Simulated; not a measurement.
# MgPb2WO6: where the electrons are, part 2 of 3

Aim: see in MgPb2WO6 how the density differs from that of free atoms, which states sit where, how charge passes between sublattices, how the density follows a moved atom and where an added electron goes. The geometry is as listed and is not relaxed.

DFT PBE+U, scalar-relativistic, plane waves, PAW. Earlier steps stand in the parts before.

### 4 Energy-resolved densities and projections

The windows are set from the levels of the base run, in eV from its Fermi level.

Contents of input.yaml:

```yaml
crystal:
  lattice:
    - [0.0, 4.042574, 4.042574]
    - [4.042574, 0.0, 4.042574]
    - [4.042574, 4.042574, 0.0]
  atoms:
    - { symbol: Mg, position: [0.5, 0.5, 0.5] }
    - { symbol: Pb, position: [0.75, 0.75, 0.75] }
    - { symbol: Pb, position: [0.25, 0.25, 0.25] }
    - { symbol: W, position: [0.0, 0.0, 0.0] }
    - { symbol: O, position: [0.758311, 0.241689, 0.758311] }
    - { symbol: O, position: [0.241689, 0.241689, 0.758311] }
    - { symbol: O, position: [0.758311, 0.758311, 0.241689] }
    - { symbol: O, position: [0.758311, 0.241689, 0.241689] }
    - { symbol: O, position: [0.241689, 0.758311, 0.241689] }
    - { symbol: O, position: [0.241689, 0.758311, 0.758311] }
basis:
  ecutwfc: 420
  fft_grid_basis: typed
kpoints:
  mp_grid: { grid: [6, 6, 6] }
hamiltonian:
  xc: pbe
  hubbard: { sites: [{ species: W, l: d, u_eff: 6.2 }] }
  pseudopotentials: { kind: paw }
scf:
  occupations: { method: gaussian, width: 0.05 }
  n_extra_bands: 10
output:
  forces: true
  stress: false
  eigenvalues: true
  bader: false
  write_density: false
  volumetric_format: npy
  band_densities:
    - { e_range: [-1.96, -1.35] }
    - { e_range: [1.35, 1.96] }
    - { e_range: [-8.73, -6.26] }
    - { e_range: [-6.26, -3.81] }
    - { e_range: [-8.74, -1.33] }
    - { e_range: [-17.03, -16.52] }
    - { e_range: [-19.11, -17.46] }
  dos:
    e_range: [-30, 8]
    de: 0.02
    method: { smearing: { sigma: 0.03, scheme: gaussian } }
    projected: { site_lists: { Mg: [Mg], O: [O], Pb: [Pb], W: [W] } }
checkpoint:
  read: start.run
  write: ck
  compress: false
  write_wavefunctions: false
  write_every: 100000
```

Launch:

```sh
> dft run input.yaml --threads 2 --pin off --max-ram 4096MiB --backend cpu --events-out ev --progress --plain --runs-dir out
```

The log of the run:

```text
Warning: RAYON_NUM_THREADS=2 ignored (pool sized by the plan → 2); use --threads N
Mg: projections on atomic orbitals take those of the free atom [He] 2s2 2p6 3s2, of charge +0.00 (hamiltonian.pseudopotentials.projection_atoms); the dataset's partial waves leave at most 2.0e-8 of an orbital's norm unspanned inside its sphere
Pb: projections on atomic orbitals take those of the free atom [Xe 4f14] 5d10 6s2 6p2, of charge +0.00 (hamiltonian.pseudopotentials.projection_atoms); the dataset's partial waves leave at most 2.1e-5 of an orbital's norm unspanned inside its sphere
W: projections on atomic orbitals take those of the free atom [Kr 4d10 4f14] 5s2 5p6 5d4 6s2, of charge +0.00 (hamiltonian.pseudopotentials.projection_atoms); the dataset's partial waves leave at most 6.5e-5 of an orbital's norm unspanned inside its sphere
O: projections on atomic orbitals take those of the free atom [He] 2s2 2p4, of charge +0.00 (hamiltonian.pseudopotentials.projection_atoms); the dataset's partial waves leave at most 1.9e-8 of an orbital's norm unspanned inside its sphere
scf.n_extra_bands = 10 over 44 filled bands (N_el = 88.0): the run solves 54 bands
Engine: dft, aarch64-unknown-linux-gnu
Pseudopotentials: kind: paw
Pseudopotential: Mg, paw, valence charge 10, recommended cutoff 420 eV (normal), Mg.paw
Pseudopotential: Pb, paw, valence charge 14, recommended cutoff 420 eV (normal), Pb.paw
Pseudopotential: W, paw, valence charge 14, recommended cutoff 420 eV (normal), W.paw
Pseudopotential: O, paw, valence charge 6, recommended cutoff 420 eV (normal), O.paw
Functional definition: PBE
  parameter kappa = 0.804
  parameter beta = 0.06672455060314922
  exchange = pbe_x(kappa = kappa, mu = beta*pi^2/3)
  correlation = pbe_c(beta = beta)
Crystal: 10 atoms, lattice volume = 132.131 Å³
Basis set: ecut = 420 eV, 2637 PW (Γ), exchange–correlation on 80×80×80 points (8 copies of the dense FFT grid, shifted against one another)
Bands: 54, of which v1, the nominal top of the filled ones, is band 44 counted from 1 (43 counted from 0)
Symmetry: 48 space group operations
Space group: Fm-3m (ITA 225), of the structure as read, at distance tolerance 5.1e-5 Å
k-points: 16 of 216
Non-local potential: Mg, projectors of the file, l = 0: 3, l = 1: 2, l = 2: 1
Non-local potential: Pb, projectors of the file, l = 0: 2, l = 1: 2, l = 2: 2, l = 3: 2
Non-local potential: W, projectors of the file, l = 0: 3, l = 1: 2, l = 2: 2, l = 3: 1
Non-local potential: O, projectors of the file, l = 0: 2, l = 1: 2, l = 2: 1
PAW form: soft (Blöchl's): semilocal exchange-correlation on the pseudo side does not see the compensation charge
PAW one-centre angular grid: Mg, 110 points (default); XC on 64 Gauss nodes
PAW one-centre angular grid: Pb, 590 points (default); XC on 64 Gauss nodes
PAW one-centre angular grid: W, 590 points (default); XC on 64 Gauss nodes
PAW one-centre angular grid: O, 110 points (default); XC on 64 Gauss nodes
Initial density: read from a saved state, or passed on in memory by an earlier SCF of this step, an earlier step, the calling program or the single point that the run made first
Stability of the state it starts from, as read at its close in the unpolarized treatment: not read negative (Ritz values of 1 − χ₀K, real part plus size of imaginary part, from 0.94 to 1.0, by its mixing steps under the symmetry group of the SCF that read it)
Initial wavefunctions: pseudopotential atomic-orbital guess
Functional: x = pbe(κ = 0.804, μ = 0.2195149727645171), c = pbe(β = 0.06672455060314922)
iter 1 solved again at ethr=5.93e-8 eV; its pass at ethr=3.10e-3 eV (dr2=5.22e-5 eV) is discarded
SCF iter   1: F=—  HF=-39522.932974 eV  |F-HF|=—  |Δ(HF+E_count)|=         —  Δρ=1.26e-6  dr2=1.87e-9  ethr=5.93e-8  ⟨swp⟩=4.0  Hψ=6112  notcnv=0
eigensolver tolerance schedule: the retry pair's looser diagonalisation over-reported the residual by 27900.46 of it (diagonalisation noise at 1.14 of the residual, at the tolerance the schedule requests for it); recorded, not acted on — ethr = c·dr2/N_el stays at c = 1.0e-1
preconditioner: auto → Resta (q_TF=auto, 2.550 Å⁻¹)  ε∞=5.0  [insulator: Δε(μ)=2.729 eV  Ē_g=13.643 eV  σ=0.050 eV  W_gap=1.00  n_scr=26 (ndim 8)  ℏωp=27.4 eV  f_vac=0.000  D(μ)=0.00/eV (n_scr^D=0)  ε∞_Penn≈5.0]
SCF iter   2: F=-39522.932974 eV  HF=-39522.932974 eV  |F-HF|=2.91e-11  |Δ(HF+E_count)|=   4.23e-8  Δρ=1.01e-6  dr2=1.53e-9  ethr=2.12e-12  ⟨swp⟩=8.2  Hψ=4271  notcnv=0
SCF 1 converged in 2 iterations: F = -39522.932974 eV  dr2 = 1.53e-9
SCF converged after 2 iterations
Free energy (F): -39522.932974 eV
Harris-Foulkes:  -39522.932974 eV  (|F-HF|=2.91e-11)
Internal energy: -39522.932974 eV  (E = F + TS)
E sigma→0 (E₀):  -39522.932974 eV
Fermi energy:    10.926984 eV
--- Per-component energies (eV) ---
  E_band       = -547.505605
  E_kinetic    = 2141.379547
  E_local      = -6053.055133  (includes V_loc(G=0)·N_el)
  E_nonlocal   = 1078.518019
  E_hartree    = 2204.120532
  E_xc         = -1181.727682
  E_vxc        = -1107.118889  (∫ρ·V_xc dr)
  E_hubbard    = 7.071281  (on-site DFT+U / exact-exchange correction)
  E_vhub       = 3.118290  (the Hubbard potential's part of the band-sum identity)
  E_paw        = -30603.292378  (= ΣΔE_a)
  E_vpaw       = -1018.602831  (= ΣTr[D̂ρ^β])
  E_aug_tail   = 0.014486  (compensation charges beyond the density's cutoff)
  E_ewald      = -7115.961644
  E_smearing   = -0.000000  (= −TS)
  E_closure    = 0.000000  (closes the sum)
  Σ components = -39522.932974   (vs F -39522.932974, Δ=0.00e0)
--- Forces (eV/Å), atoms counted from 1 ---
  atom   1  Mg     0.00000000    -0.00000000     0.00000000
  atom   2  Pb    -0.00000000    -0.00000000     0.00000000
  atom   3  Pb     0.00000000    -0.00000000     0.00000000
  atom   4  W     -0.00000000     0.00000000    -0.00000000
  atom   5  O     -0.00000000     0.51990727     0.00000000
  atom   6  O      0.00000000     0.00000000    -0.51990727
  atom   7  O      0.00000000    -0.00000000     0.51990727
  atom   8  O     -0.51990727    -0.00000000     0.00000000
  atom   9  O      0.00000000    -0.51990727     0.00000000
  atom  10  O      0.51990727     0.00000000    -0.00000000
  max |Σ_I F_I| component: 1.39e-17 eV/Å
--- Band table (eV; the first three rows and the last of 16) ---
  k-point 0: bands = ["-65.8582", "-63.0040", "-29.9890", "-29.9890", "-29.9890", "-29.7648", "-29.7648", "-29.7648", "-8.1540", "-7.0503", "-7.0503", "-6.8892", "-6.8892", "-6.8892", "-5.9998", "-5.9998", "-5.9998", "-5.9669", "-5.9669", "-5.8867", "-5.8867", "-5.6230", "-5.6230", "-5.6230", "3.4585", "3.9086", "4.4166", "4.6170", "4.6170", "4.6170", "5.5936", "5.5936", "6.0379", "6.0379", "6.0379", "8.4409", "8.4409", "8.4409", "8.7130", "8.7130", "8.7130", "9.5048", "9.5048", "9.5048", "12.2913", "12.2913", "12.2913", "16.1177", "16.1177", "16.1177", "16.6819", "16.6819", "16.6819", "18.1083"]
  k-point 1: bands = ["-65.8582", "-63.0040", "-29.9890", "-29.9890", "-29.9890", "-29.7648", "-29.7648", "-29.7648", "-8.0809", "-7.0778", "-7.0778", "-6.9200", "-6.8166", "-6.8166", "-6.0049", "-6.0049", "-6.0031", "-5.9749", "-5.9749", "-5.8989", "-5.8989", "-5.6928", "-5.6582", "-5.6582", "3.2129", "3.3003", "4.5345", "4.7541", "4.7541", "5.3630", "5.3630", "5.5754", "6.3312", "6.3665", "6.3665", "8.2441", "8.2441", "8.4993", "8.5742", "8.6971", "8.6971", "9.3956", "9.3956", "9.4332", "12.3781", "12.4652", "12.4652", "15.5535", "15.8587", "15.9645", "15.9645", "16.2723", "16.2723", "17.9989"]
  k-point 2: bands = ["-65.8582", "-63.0040", "-29.9891", "-29.9890", "-29.9890", "-29.7649", "-29.7648", "-29.7648", "-7.9050", "-7.1013", "-7.1013", "-7.0093", "-6.6928", "-6.6928", "-6.0225", "-6.0225", "-6.0009", "-5.9987", "-5.9987", "-5.9094", "-5.9094", "-5.8425", "-5.7373", "-5.7373", "2.6898", "2.9284", "4.9211", "4.9211", "4.9947", "5.3563", "5.3563", "6.3512", "6.6603", "6.6603", "6.9333", "7.8997", "7.8997", "8.6196", "8.6546", "8.7422", "8.7422", "9.0981", "9.0981", "9.2513", "12.5176", "12.7906", "12.7906", "14.2392", "14.6876", "15.6730", "15.6730", "15.7149", "15.7149", "17.8037"]
  k-point 15: bands = ["-65.8582", "-63.0038", "-29.9892", "-29.9891", "-29.9890", "-29.7648", "-29.7648", "-29.7648", "-7.6979", "-7.3715", "-6.9796", "-6.7627", "-6.6530", "-6.5630", "-6.0607", "-6.0406", "-6.0302", "-6.0300", "-6.0217", "-6.0055", "-5.9552", "-5.9391", "-5.8761", "-5.8288", "2.3141", "2.5096", "4.3135", "5.2463", "5.8127", "6.0578", "6.1718", "6.5588", "6.9879", "7.0440", "7.3360", "7.4035", "8.0752", "8.1226", "8.1575", "8.3225", "8.7767", "8.7890", "9.2820", "9.3284", "12.9157", "13.1115", "13.4448", "13.6034", "13.9862", "14.6859", "14.7027", "15.2526", "15.3457", "16.7059"]
Occupation matrices written to <dir>
--- Band densities, each state counted as filled ---
  window                                       electrons  max residual (eV)  cut levels
  e_range: [-1.96, -1.35]                       4.342593             2.3e-6           0
  e_range: [1.35, 1.96]                         2.759259             4.7e-4           0
  e_range: [-8.73, -6.26]                       5.361111             2.1e-6           0
  e_range: [-6.26, -3.81]                      14.546296             2.3e-6           0
  e_range: [-8.74, -1.33]                      40.000000             2.3e-6           0
  e_range: [-17.03, -16.52]                    20.000000             7.8e-7           0
  e_range: [-19.11, -17.46]                    12.000000             2.3e-6           0
```

It took 9.4 s on 2 threads of Arm Neoverse N1, shared host; peak memory 0.52 GiB.

| window (eV from the valence-band maximum) | what it holds | electrons a cell | main Löwdin character |
| --- | --- | --- | --- |
| −17.8 to −16.1 eV | a separate group of bands (semicore or deep states) | 12.00 | O 2s (75 %) and Pb 5d (10 %) |
| −15.7 to −15.2 eV | a separate group of bands (semicore or deep states) | 20.00 | Pb 5d (95 %) |
| −7.4 to 0.0 eV | the whole upper valence band | 40.00 | O 2p (75 %) and Pb 6s (10 %) |
| −7.4 to −4.9 eV | the lower third of the upper valence band | 5.36 | Pb 6s (50 %), O 2p (35 %) and W 5d (10 %) |
| −4.9 to −2.5 eV | the middle third of the upper valence band | 14.55 | O 2p (70 %) and W 5d (15 %) |
| −0.6 to 0.0 eV | the top of the valence band | 4.34 | O 2p (95 %) |
| +2.7 to +3.3 eV | the bottom of the conduction band | 2.76 | W 5d (55 %), Pb 6p (25 %) and O 2p (15 %) |

Density of the top of the valence band, scaled to one electron a cell, in a lattice plane of the grid's cell (edges 5.72 and 5.72 Å, at 0.242 of the third edge), which holds Pb and O.

Ten even steps from ' ' (-8.17 × 10⁻³ per Å³) to '@' (183.53 × 10⁻³ per Å³):
```
                                                
      ..::::....            ....::....          
    ....==**==::..          ..::++**--..        
      ::==%%@@++::            ::++@@%%==..      
      ..==%%@@**--..          ..::++@@%%++..    
      ..::**@@**--..            ..::==%%##--..  
        ..::--==::..                ..--==::..  
            ........                  ........  
                                                
                                                
                                                
                                                
                            ....::::::....      
                            ..::==++++++::..    
                            ..::++@@@@@@**::..  
                              ..::**####**--..  
                                ..::------::..  
                                    ........    
                                                
                                                
```
Columns run along the first of these edges and rows up along the second, over one cell in 24 and 20 even steps from the bottom left corner. Atoms in the plane (fractional): Pb at (0.25, 0.25), O at (0.76, 0.76), O at (0.24, 0.76), O at (0.76, 0.24).

Projected on a minimal set of atomic orbitals (Löwdin), they are O 2p (95 %). In space (atomic cells sized by Bader volumes) the density divides as O about 95 %, Pb little, W little and Mg little. It nearly vanishes midway along O–W contacts. It nearly vanishes midway along Mg–O contacts. The states are tightly held on the atoms.

### 5 The crystal without its Pb atoms

The atoms left keep their places in the same cell.

Contents of input.yaml:

```yaml
crystal:
  lattice:
    - [0.0, 4.042574, 4.042574]
    - [4.042574, 0.0, 4.042574]
    - [4.042574, 4.042574, 0.0]
  atoms:
    - { symbol: Mg, position: [0.5, 0.5, 0.5] }
    - { symbol: W, position: [0.0, 0.0, 0.0] }
    - { symbol: O, position: [0.758311, 0.241689, 0.758311], spin: 1.0 }
    - { symbol: O, position: [0.241689, 0.241689, 0.758311], spin: 1.0 }
    - { symbol: O, position: [0.758311, 0.758311, 0.241689], spin: 1.0 }
    - { symbol: O, position: [0.758311, 0.241689, 0.241689], spin: 1.0 }
    - { symbol: O, position: [0.241689, 0.758311, 0.241689], spin: 1.0 }
    - { symbol: O, position: [0.241689, 0.758311, 0.758311], spin: 1.0 }
magnetization:
  spin_polarized: true
basis:
  ecutwfc: 420
  fft_grid_basis: typed
kpoints:
  mp_grid: { grid: [6, 6, 6] }
hamiltonian:
  xc: pbe
  hubbard: { sites: [{ species: W, l: d, u_eff: 6.2 }] }
  pseudopotentials: { kind: paw }
scf:
  occupations: { method: gaussian, width: 0.1 }
output:
  forces: true
  stress: true
  eigenvalues: true
  bader: true
  write_density: true
  volumetric_format: npy
  populations: true
```

Launch:

```sh
> dft run input.yaml --threads 2 --pin off --max-ram 4096MiB --backend cpu --events-out ev --progress --plain --runs-dir out
```

The log of the run (excerpt; [...] marks lines left out):

```text
Warning: RAYON_NUM_THREADS=2 ignored (pool sized by the plan → 2); use --threads N
Mg: projections on atomic orbitals take those of the free atom [He] 2s2 2p6 3s2, of charge +0.00 (hamiltonian.pseudopotentials.projection_atoms); the dataset's partial waves leave at most 2.0e-8 of an orbital's norm unspanned inside its sphere
[...]
  spilling = 0.004399 (of n_electrons = 60.000000)
--- Bader charges: 8 sites ---
  site symbol  charge [e]  shift [e]    m [muB]
     0     Mg      1.7627     0.0045    -0.0078
     1      W      3.0949     0.0036    -0.5081
     2      O     -0.8096     0.0013     0.7526
     3      O     -0.8096     0.0013     0.7526
     4      O     -0.8096     0.0013     0.7526
     5      O     -0.8096     0.0013     0.7526
     6      O     -0.8096     0.0013     0.7526
     7      O     -0.8096     0.0013     0.7526
  estimated error of the sums over rays = 2.3e-4 e
```

Wall time 2.7 min (2 threads of Arm Neoverse N1, shared host); peak memory 1 GiB.

### 6 The Pb sublattice alone

The atoms left keep their places in the same cell.

Contents of input.yaml:

```yaml
crystal:
  lattice:
    - [0.0, 4.042574, 4.042574]
    - [4.042574, 0.0, 4.042574]
    - [4.042574, 4.042574, 0.0]
  atoms:
    - { symbol: Pb, position: [0.75, 0.75, 0.75] }
    - { symbol: Pb, position: [0.25, 0.25, 0.25] }
basis:
  ecutwfc: 420
  fft_grid_basis: typed
kpoints:
  mp_grid: { grid: [6, 6, 6] }
hamiltonian:
  xc: pbe
  pseudopotentials: { kind: paw }
scf:
  occupations: { method: gaussian, width: 0.1 }
output:
  forces: true
  stress: true
  eigenvalues: true
  bader: true
  write_density: true
  volumetric_format: npy
```

Launch:

```sh
> dft run input.yaml --threads 2 --pin off --max-ram 4096MiB --backend cpu --events-out ev --progress --plain --runs-dir out
```

The log of the run (excerpt; [...] marks lines left out):

```text
Warning: RAYON_NUM_THREADS=2 ignored (pool sized by the plan → 2); use --threads N
[...]
[... 3 set-up lines as earlier in the session ...]
[...]
Crystal: 2 atoms, lattice volume = 132.131 Å³
Basis set: ecut = 420 eV, 2637 PW (Γ), exchange–correlation on 80×80×80 points (8 copies of the dense FFT grid, shifted against one another)
[...]
        0.000000       0.000000      -4.910985
  P = ⅓ Tr σ = -4.9110 GPa (-49.110 kbar)
--- Band table (eV; the first three rows and the last of 16) ---
  k-point 0: bands = ["-14.3212", "-14.3212", "-14.2893", "-14.2893", "-14.2893", "-14.2551", "-14.2551", "-14.2551", "-14.2258", "-14.2258", "-6.0064", "-4.1439", "2.9520", "2.9520", "2.9520", "5.3842", "5.3842", "5.3842"]
[...]
--- Bader charges: 2 sites ---
  site symbol  charge [e]  shift [e]
     0     Pb      0.0000     0.0000
     1     Pb      0.0000     0.0000
  estimated error of the sums over rays = 1.1e-6 e
```

Wall time 5.3 s (2 threads of Arm Neoverse N1, shared host); peak memory 0.36 GiB.

### 7 Moving O9 by 0.05 Å

The shift is (0.000, 0.050, 0.000) Å; all periodic copies of the atom move with it.

Contents of input.yaml:

```yaml
crystal:
  lattice:
    - [0.0, 4.042574, 4.042574]
    - [4.042574, 0.0, 4.042574]
    - [4.042574, 4.042574, 0.0]
  atoms:
    - { symbol: Mg, position: [0.5, 0.5, 0.5] }
    - { symbol: Pb, position: [0.75, 0.75, 0.75] }
    - { symbol: Pb, position: [0.25, 0.25, 0.25] }
    - { symbol: W, position: [0.0, 0.0, 0.0] }
    - { symbol: O, position: [0.758311, 0.241689, 0.758311] }
    - { symbol: O, position: [0.241689, 0.241689, 0.758311] }
    - { symbol: O, position: [0.758311, 0.758311, 0.241689] }
    - { symbol: O, position: [0.758311, 0.241689, 0.241689] }
    - { symbol: O, position: [0.2478731787, 0.7521268213, 0.2478731787] }
    - { symbol: O, position: [0.241689, 0.758311, 0.758311] }
basis:
  ecutwfc: 420
  fft_grid_basis: typed
kpoints:
  mp_grid: { grid: [6, 6, 6] }
hamiltonian:
  xc: pbe
  hubbard: { sites: [{ species: W, l: d, u_eff: 6.2 }] }
  pseudopotentials: { kind: paw }
scf:
  occupations: { method: gaussian, width: 0.05 }
output:
  forces: true
  stress: true
  eigenvalues: true
  bader: true
  write_density: true
  volumetric_format: npy
```

Launch:

```sh
> dft run input.yaml --threads 2 --pin off --max-ram 4096MiB --backend cpu --events-out ev --progress --plain --runs-dir out
```

The log of the run (excerpt; [...] marks lines left out):

```text
Warning: RAYON_NUM_THREADS=2 ignored (pool sized by the plan → 2); use --threads N
Mg: projections on atomic orbitals take those of the free atom [He] 2s2 2p6 3s2, of charge +0.00 (hamiltonian.pseudopotentials.projection_atoms); the dataset's partial waves leave at most 2.0e-8 of an orbital's norm unspanned inside its sphere
[...]
Occupation matrices written to <dir>
--- Bader charges: 10 sites ---
  site symbol  charge [e]  shift [e]
     0     Mg      1.7493     0.0047
     1     Pb      1.3975     0.0000
     2     Pb      1.3975     0.0000
     3      W      3.0889     0.0035
     4      O     -1.2686     0.0014
     5      O     -1.2699     0.0014
     6      O     -1.2700     0.0014
     7      O     -1.2699     0.0014
     8      O     -1.2848     0.0013
     9      O     -1.2699     0.0014
  estimated error of the sums over rays = 2.8e-4 e
```

It took 92 s on 2 threads of Arm Neoverse N1, shared host; peak memory 0.6 GiB.

Change of the density less the rigid motion of the neutral atom's own density.

About 0.07 e is rearranged in the cell. The largest gain outside the cores, 0.03 e/Å³, lies 0.8 Å from an O nucleus, and the largest loss, 0.04 e/Å³, 1.1 Å from a W nucleus.

The force on it changes by 0.93 eV/Å along the move, against it: a stiffness of about 19 eV/Å² for this sublattice shift.

[end of part 2 of 3]
